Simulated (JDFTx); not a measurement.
Crystal: SiOs.

```
Os Si
1.0
     4.72900    0.00000    0.00000
     0.00000    4.72900    0.00000
     0.00000    0.00000    4.72900
Os Si
4 4
Direct
  0.86000 0.64000 0.36000
  0.64000 0.36000 0.86000
  0.36000 0.86000 0.64000
  0.14000 0.14000 0.14000
  0.16000 0.34000 0.66000
  0.34000 0.66000 0.16000
  0.66000 0.16000 0.34000
  0.84000 0.84000 0.84000
```

* Program: JDFTx 1.7.0 (patched build)
* Task: single point
* Functional: PBEsol
* Potentials or basis: PseudoDojo-SR-PBEsol-0.4.1-standard with smoothed tails
* Cutoff: 1007 eV
* Density cutoff: 8055 eV
* k mesh: 6 × 6 × 6
* Occupations: fermi-dirac, width 0.05 eV
* Spin: no spin polarisation


The same run follows on a disturbed copy (atoms moved at random, drawn with an rms of 0.05 Å):

```xyz
8
Lattice="4.7290 0.0000 0.0000 0.0000 4.7290 0.0000 0.0000 0.0000 4.7290" Properties=species:S:1:pos:R:3 pbc="T T T"
Os    4.0591    3.0198    1.6944
Os    3.0433    1.6823    4.0970
Os    1.6523    4.0472    2.9774
Os    0.6630    0.6326    0.6748
Si    0.7919    1.5937    3.1787
Si    1.5715    3.1367    0.7888
Si    3.1129    0.7230    1.6336
Si    3.9907    4.0018    4.0093
```

Task: What does the disturbed cell give?

Result: The energy moves by +22.1 meV/atom; pressure -2.0 GPa; largest force 1.781 eV/Å; band gap on the k mesh 0.22 eV, indirect (least direct gap 0.24 eV).

Forces on the atoms (eV/Å):
```
Os   0.174 -0.683  1.145
Os  -0.521  0.755  0.124
Os   1.268  0.482  1.154
Os  -0.502  0.209 -0.401
Si  -0.458  0.265 -0.520
Si   0.479 -0.705 -0.697
Si   0.332  0.389 -0.140
Si  -0.772 -0.711 -0.667
```

Stress tensor (GPa, compression positive):
```
-1.46  0.72  0.72
 0.72 -3.99  0.11
 0.72  0.11 -0.44
```

Caveats: spin-orbit coupling is left out, which moves the levels of the heavy elements.

A k mesh can miss the band edges.

Timing: of two timed runs behind this (PBEsol single point; inputs of 8 atoms), the shorter needed 12 min of wall time and the longer 41 min, on one thread of Arm Neoverse V2 or Intel Xeon Platinum 8259CL (Skylake/Cascade Lake). Launch command: `jdftx -c 1 -i SiOs.in -o SiOs.out`. The hosts were shared, so the times are rough.
